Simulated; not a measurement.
# CH4GeO2: a spread of methods and bases

Aim: run CH4GeO2 under a spread of inputs, and see what each costs and gives.

Program: an electronic-structure code, Gaussian basis. Level of theory: the settings change from run to run. These are calculated values, not measurements.

## 1. The relaxed structure

The geometry comes from an earlier relaxation with PBE0-D4 in a triple-zeta def2 set; it is a stationary point, not always the lowest conformer.

SMILES `C[O][Ge][OH]`, 8 atoms, charge 0, spin multiplicity 1.

Atoms are counted from 1 here; the program's logs count them from 0.

Bond lengths: C1–O2 1.404 Å, C1–H5 1.093 Å, C1–H6 1.098 Å, C1–H7 1.098 Å, O2–Ge3 1.790 Å, Ge3–O4 1.789 Å, O4–H8 0.962 Å. Angles: O2–C1–H5 108.7°, O2–C1–H6 112.0°, O2–C1–H7 112.1°, H5–C1–H6 107.7°, H5–C1–H7 107.7°, H6–C1–H7 108.5°, C1–O2–Ge3 127.0°, O2–Ge3–O4 101.6°, Ge3–O4–H8 117.3°.

## 2. B3LYP/x2c-TZVPPall

The input, in.yaml:

```yaml
crystal:
  periodic: [false, false, false]
  atoms:
    - {symbol: C, position_ang: [0.049146, 0.633158, -0.773665]}
    - {symbol: O, position_ang: [1.140652, -0.154748, -0.375242]}
    - {symbol: Ge, position_ang: [1.187451, -1.328546, 0.975499]}
    - {symbol: O, position_ang: [-0.475942, -1.200881, 1.622545]}
    - {symbol: H, position_ang: [0.351827, 1.244460, -1.627247]}
    - {symbol: H, position_ang: [-0.806986, 0.022210, -1.087566]}
    - {symbol: H, position_ang: [-0.281305, 1.312374, 0.022728]}
    - {symbol: H, position_ang: [-1.072641, -0.585027, 1.187149]}
basis:
  gaussian: {orbitals: x2c-TZVPPall}
hamiltonian: {xc: {name: B3LYP}}
output: {forces: true}
```

Run with:

```sh
$ dft run in.yaml --threads 2 --pin off --events-out ev --progress --plain --max-ram 32768MiB --backend cpu
```

The log of the run, cut to the lines that bear on the results:

```text
Functional definition: B3LYP
  name "B3LYP"
  cite "Stephens, Devlin, Chabalowski & Frisch, J. Phys. Chem. 98, 11623 (1994) doi:10.1021/j100096a001"
  cite "Becke, Phys. Rev. A 38, 3098 (1988) doi:10.1103/PhysRevA.38.3098"
  cite "Lee, Yang & Parr, Phys. Rev. B 37, 785 (1988) doi:10.1103/PhysRevB.37.785"
  cite "Vosko, Wilk & Nusair, Can. J. Phys. 58, 1200 (1980) doi:10.1139/p80-159"
[...]
1135 factors; their error is unknown
[...]
mean field -62315.98410554 eV, -2290.0701765875 hartree, gradient 3.0e-5 eV, S^2 0.000000; 0 other end points of the search recorded, 0 dependent functions left out
[...]
reference -62315.98434337 eV, -2290.0701853277 hartree; 29, 29 occupied and 168, 168 virtual orbitals, 1135 factors
Total energy: -62315.98434337 eV, -2290.0701853277 hartree
Relativity: scalar
Atom 0 at     0.049146     0.633158    -0.773665 Å, force    -0.250393     0.245691    -0.168564 eV/Å
Atom 1 at     1.140652    -0.154748    -0.375242 Å, force     0.218080     0.070579    -0.186746 eV/Å
Atom 2 at     1.187451    -1.328546     0.975499 Å, force     0.429479    -0.311155     0.158300 eV/Å
Atom 3 at    -0.475942    -1.200881     1.622545 Å, force    -0.368029     0.007489     0.167254 eV/Å
Atom 4 at     0.351827     1.244460    -1.627247 Å, force    -0.025475    -0.020944     0.036587 eV/Å
Atom 5 at    -0.806986     0.022210    -1.087566 Å, force     0.038540     0.041623     0.016034 eV/Å
Atom 6 at    -0.281305     1.312374     0.022728 Å, force     0.008220    -0.032535    -0.047978 eV/Å
Atom 7 at    -1.072641    -0.585027     1.187149 Å, force    -0.050422    -0.000747     0.025113 eV/Å
Dipole moment:    -0.144509     0.185408    -0.147812 e Å
```

It took 6.5 s on 2 threads of AMD EPYC 7R13, shared host; peak memory 0.49 GiB.

Largest force 0.553 eV/Å, dipole 1.33 D.

## 3. B3LYP/6-31G*

Options: atoms shaken by 0.08 Å, finite nuclei.

The input, in.yaml:

```yaml
crystal:
  periodic: [false, false, false]
  atoms:
    - {symbol: C, position_ang: [-0.042120, 0.663199, -0.761170]}
    - {symbol: O, position_ang: [1.345053, -0.166583, -0.313055]}
    - {symbol: Ge, position_ang: [1.253380, -1.297625, 0.917095]}
    - {symbol: O, position_ang: [-0.404129, -1.290455, 1.606570]}
    - {symbol: H, position_ang: [0.373700, 1.348032, -1.667335]}
    - {symbol: H, position_ang: [-0.790182, 0.028752, -1.234989]}
    - {symbol: H, position_ang: [-0.405360, 1.387301, -0.147367]}
    - {symbol: H, position_ang: [-1.152638, -0.616949, 1.213846]}
basis:
  gaussian: {orbitals: "6-31G*", nuclear_model: gaussian}
hamiltonian: {xc: {name: B3LYP}}
```

The command is unchanged.

The log of the run, cut to the lines that bear on the results:

```text
Functional definition: B3LYP
  name "B3LYP"
  cite "Stephens, Devlin, Chabalowski & Frisch, J. Phys. Chem. 98, 11623 (1994) doi:10.1021/j100096a001"
  cite "Becke, Phys. Rev. A 38, 3098 (1988) doi:10.1103/PhysRevA.38.3098"
  cite "Lee, Yang & Parr, Phys. Rev. B 37, 785 (1988) doi:10.1103/PhysRevB.37.785"
  cite "Vosko, Wilk & Nusair, Can. J. Phys. 58, 1200 (1980) doi:10.1139/p80-159"
[...]
834 factors; integrals over basis functions are off by at most 7.4e-4 eV
[...]
mean field -61706.97457749 eV, -2267.6894892331 hartree, gradient 7.2e-5 eV, S^2 0.000000; 0 other end points of the search recorded, 0 dependent functions left out
reference -61706.97478005 eV, -2267.6894966772 hartree; 29, 29 occupied and 59, 59 virtual orbitals, 834 factors
Total energy: -61706.97478005 eV, -2267.6894966772 hartree
```

Wall time 2.2 s (2 threads of AMD EPYC 7R13, shared host).

## 4. wB97/6-31G*

This run has multiplicity 3, atoms shaken by 0.15 Å, a point charge of 2.00 e beside it, high accuracy.

The input, in.yaml:

```yaml
crystal:
  periodic: [false, false, false]
  atoms:
    - {symbol: C, position_ang: [0.023135, 0.262200, -0.721834]}
    - {symbol: O, position_ang: [1.079911, -0.139452, -0.117496]}
    - {symbol: Ge, position_ang: [1.101308, -1.598607, 1.147271]}
    - {symbol: O, position_ang: [-0.404021, -1.281191, 1.455391]}
    - {symbol: H, position_ang: [0.492733, 1.376425, -1.752663]}
    - {symbol: H, position_ang: [-0.576789, -0.114714, -0.906759]}
    - {symbol: H, position_ang: [-0.307846, 1.179997, -0.066836]}
    - {symbol: H, position_ang: [-1.450445, -0.650660, 0.899894]}
basis:
  gaussian: {orbitals: "6-31G*", point_charges: [{charge: 2.00, position_ang: [4.953, -0.212, 0.453]}]}
magnetization: {spin_polarized: true, initial_magnetization: 2}
hamiltonian: {xc: {name: wB97}}
accuracy: high
output: {forces: true}
```

Launched as before.

The log of the run, cut to the lines that bear on the results:

```text
Functional definition: wB97
  name "wB97"
  cite "Chai & Head-Gordon, J. Chem. Phys. 128, 084106 (2008) doi:10.1063/1.2834918"
  cite "Becke, J. Chem. Phys. 107, 8554 (1997) doi:10.1063/1.475007"
[...]
  # The coefficients of nought are those of the uniform gas.
[...]
      + integral(e_c_pw_opposite_spin*poly(b97_u_opposite, 1, cos1, cos2, cos3, cos4))
1846 factors; integrals over basis functions are off by at most 4.5e-9 eV
493 factors; integrals over basis functions are off by at most 1.8e-9 eV
[...]
mean field -61697.37006675 eV, -2267.3365299737 hartree, gradient 7.1e-8 eV, S^2 2.025771; 4 other end points of the search recorded, 0 dependent functions left out
[...]
reference -61697.37006632 eV, -2267.3365299577 hartree; 30, 28 occupied and 58, 60 virtual orbitals, 1846 factors
Total energy: -61697.37006632 eV, -2267.3365299577 hartree
Atom 0 at     0.023135     0.262200    -0.721834 Å, force    32.500967    27.153514     9.644678 eV/Å
Atom 1 at     1.079911    -0.139452    -0.117496 Å, force     1.216703     1.166742    -2.262834 eV/Å
Atom 2 at     1.101308    -1.598607     1.147271 Å, force     9.676897    -3.984296    -0.577893 eV/Å
Atom 3 at    -0.404021    -1.281191     1.455391 Å, force   -13.867868     4.685270     0.165545 eV/Å
Atom 4 at     0.492733     1.376425    -1.752663 Å, force    -1.338054    -2.774897     2.059558 eV/Å
Atom 5 at    -0.576789    -0.114714    -0.906759 Å, force   -32.312601   -22.035874   -11.051763 eV/Å
Atom 6 at    -0.307846     1.179997    -0.066836 Å, force     0.169448    -0.500776    -1.253000 eV/Å
Atom 7 at    -1.450445    -0.650660     0.899894 Å, force     4.859618    -3.281765     2.836522 eV/Å
Dipole moment:    -1.510385     0.940395    -0.966019 e Å
```

It took 67 s on 2 threads of AMD EPYC 7R13, shared host; peak memory 0.78 GiB.

Largest force 43.436 eV/Å, dipole 9.72 D, ⟨S²⟩ 2.026.

## 5. r2SCAN50/def2-TZVPP

Set apart from the defaults: density fitting with def2-universal-jkfit, relativity set to none.

The input, in.yaml:

```yaml
crystal:
  periodic: [false, false, false]
  atoms:
    - {symbol: C, position_ang: [0.049146, 0.633158, -0.773665]}
    - {symbol: O, position_ang: [1.140652, -0.154748, -0.375242]}
    - {symbol: Ge, position_ang: [1.187451, -1.328546, 0.975499]}
    - {symbol: O, position_ang: [-0.475942, -1.200881, 1.622545]}
    - {symbol: H, position_ang: [0.351827, 1.244460, -1.627247]}
    - {symbol: H, position_ang: [-0.806986, 0.022210, -1.087566]}
    - {symbol: H, position_ang: [-0.281305, 1.312374, 0.022728]}
    - {symbol: H, position_ang: [-1.072641, -0.585027, 1.187149]}
basis:
  gaussian: {orbitals: def2-TZVPP, fitting: {mean_field: def2-universal-jkfit}}
hamiltonian: {xc: {name: r2SCAN50}, pseudopotentials: {relativity: none}}
output: {forces: true}
```

Launched as before.

The log of the run, cut to the lines that bear on the results:

```text
Functional definition: r2SCAN50
  name "r2SCAN50"
  cite "Bursch, Neugebauer, Ehlert & Grimme, J. Chem. Phys. 156, 134105 (2022) doi:10.1063/5.0086040"
  cite "Furness, Kaplan, Ning, Perdew & Sun, J. Phys. Chem. Lett. 11, 8208 (2020) doi:10.1021/acs.jpclett.0c02405"
  cite "Furness, Kaplan, Ning, Perdew & Sun, J. Phys. Chem. Lett. 11, 9248 (2020) doi:10.1021/acs.jpclett.0c03077"
  parent r2scan
[...]
567 factors; integrals over basis functions are off by at most 9.4e-1 eV
[...]
mean field -61712.25566934 eV, -2267.8835657790 hartree, gradient 1.8e-5 eV, S^2 0.000000; 0 other end points of the search recorded, 0 dependent functions left out
[...]
reference -61712.25567515 eV, -2267.8835659923 hartree; 29, 29 occupied and 168, 168 virtual orbitals, 567 factors
Total energy: -61712.25567515 eV, -2267.8835659923 hartree
Atom 0 at     0.049146     0.633158    -0.773665 Å, force     0.097499    -0.041621     0.000614 eV/Å
Atom 1 at     1.140652    -0.154748    -0.375242 Å, force    -0.477305    -0.144148     0.397868 eV/Å
Atom 2 at     1.187451    -1.328546     0.975499 Å, force    -0.578570     0.442215    -0.240386 eV/Å
Atom 3 at    -0.475942    -1.200881     1.622545 Å, force     0.174236     0.492643    -0.660366 eV/Å
Atom 4 at     0.351827     1.244460    -1.627247 Å, force    -0.090251    -0.210499     0.287554 eV/Å
Atom 5 at    -0.806986     0.022210    -1.087566 Å, force     0.295165     0.179887     0.113726 eV/Å
Atom 6 at    -0.281305     1.312374     0.022728 Å, force     0.125266    -0.236991    -0.245377 eV/Å
Atom 7 at    -1.072641    -0.585027     1.187149 Å, force     0.453961    -0.481485     0.346366 eV/Å
Dipole moment:    -0.174834     0.209470    -0.161431 e Å
```

It took 5.5 s on 2 threads of AMD EPYC 7R13, shared host; peak memory 0.34 GiB.

Largest force 0.842 eV/Å, dipole 1.52 D.

## 6. B2GP-PLYP/aug-pcseg-2

Options: charge +1, multiplicity 2, finite nuclei.

Changes to in.yaml since step 5:

```diff
@@ -12,4 +12,6 @@
 basis:
-  gaussian: {orbitals: def2-TZVPP, fitting: {mean_field: def2-universal-jkfit}}
-hamiltonian: {xc: {name: r2SCAN50}, pseudopotentials: {relativity: none}}
+  gaussian: {orbitals: aug-pcseg-2, nuclear_model: gaussian}
+total_charge: 1
+magnetization: {spin_polarized: true, initial_magnetization: 1}
+hamiltonian: {xc: {name: B2GP-PLYP}}
 output: {forces: true}
```

Run with:

```sh
$ dft run in.yaml --threads 2 --pin off --events-out ev --progress --plain --max-ram 32768MiB --backend cuda --devices 0, --max-vram 18GiB
```

The log of the run, cut to the lines that bear on the results:

```text
Functional definition: B2GP-PLYP
  name "B2GP-PLYP"
  cite "Karton, Tarnopolsky, Lamère, Schatz & Martin, J. Phys. Chem. A 112, 12868 (2008) doi:10.1021/jp801805p"
  cite "Becke, Phys. Rev. A 38, 3098 (1988) doi:10.1103/PhysRevA.38.3098"
  cite "Lee, Yang & Parr, Phys. Rev. B 37, 785 (1988) doi:10.1103/PhysRevB.37.785"
[...]
1784 factors; integrals over basis functions are off by at most 8.2e-4 eV
[...]
mean field -61679.97435296 eV, -2266.6972492831 hartree, gradient 8.1e-6 eV, S^2 0.759816; 6 other end points of the search recorded, 0 dependent functions left out
12 core orbitals not correlated: weight in the atoms' cores, before any rotation towards them, 1.000 or more for the frozen orbitals, at most 0.000 for the correlated occupied ones
reference -61679.97447911 eV, -2266.6972539189 hartree; 17, 16 occupied and 260, 261 virtual orbitals, 1784 factors
second order -25.35513584 eV of doubles, -0.00000000 eV of singles
[...]
Total energy: -61689.10232801 eV, -2267.0326961790 hartree
Atom 0 at     0.049146     0.633158    -0.773665 Å, force    -1.886166     0.426060     0.398034 eV/Å
Atom 1 at     1.140652    -0.154748    -0.375242 Å, force     2.261439    -1.044128     0.139735 eV/Å
Atom 2 at     1.187451    -1.328546     0.975499 Å, force    -3.069324     1.874140    -0.723130 eV/Å
Atom 3 at    -0.475942    -1.200881     1.622545 Å, force     1.689382    -1.102975     0.482017 eV/Å
Atom 4 at     0.351827     1.244460    -1.627247 Å, force     0.394575    -0.268193     0.126627 eV/Å
Atom 5 at    -0.806986     0.022210    -1.087566 Å, force     0.328819     0.096578     0.008084 eV/Å
Atom 6 at    -0.281305     1.312374     0.022728 Å, force     0.227121    -0.149983    -0.207449 eV/Å
Atom 7 at    -1.072641    -0.585027     1.187149 Å, force     0.054154     0.168501    -0.223919 eV/Å
Dipole moment:     0.071137     0.031673    -0.071071 e Å
```

Run time: 24 s. Hardware: 1 × H100 (card shared with other runs) with 2 threads of AMD EPYC 7R13, shared host; peak host memory 1.8 GiB.

Largest force 3.668 eV/Å, ⟨S²⟩ 0.760.

[end of part 1 of 2]
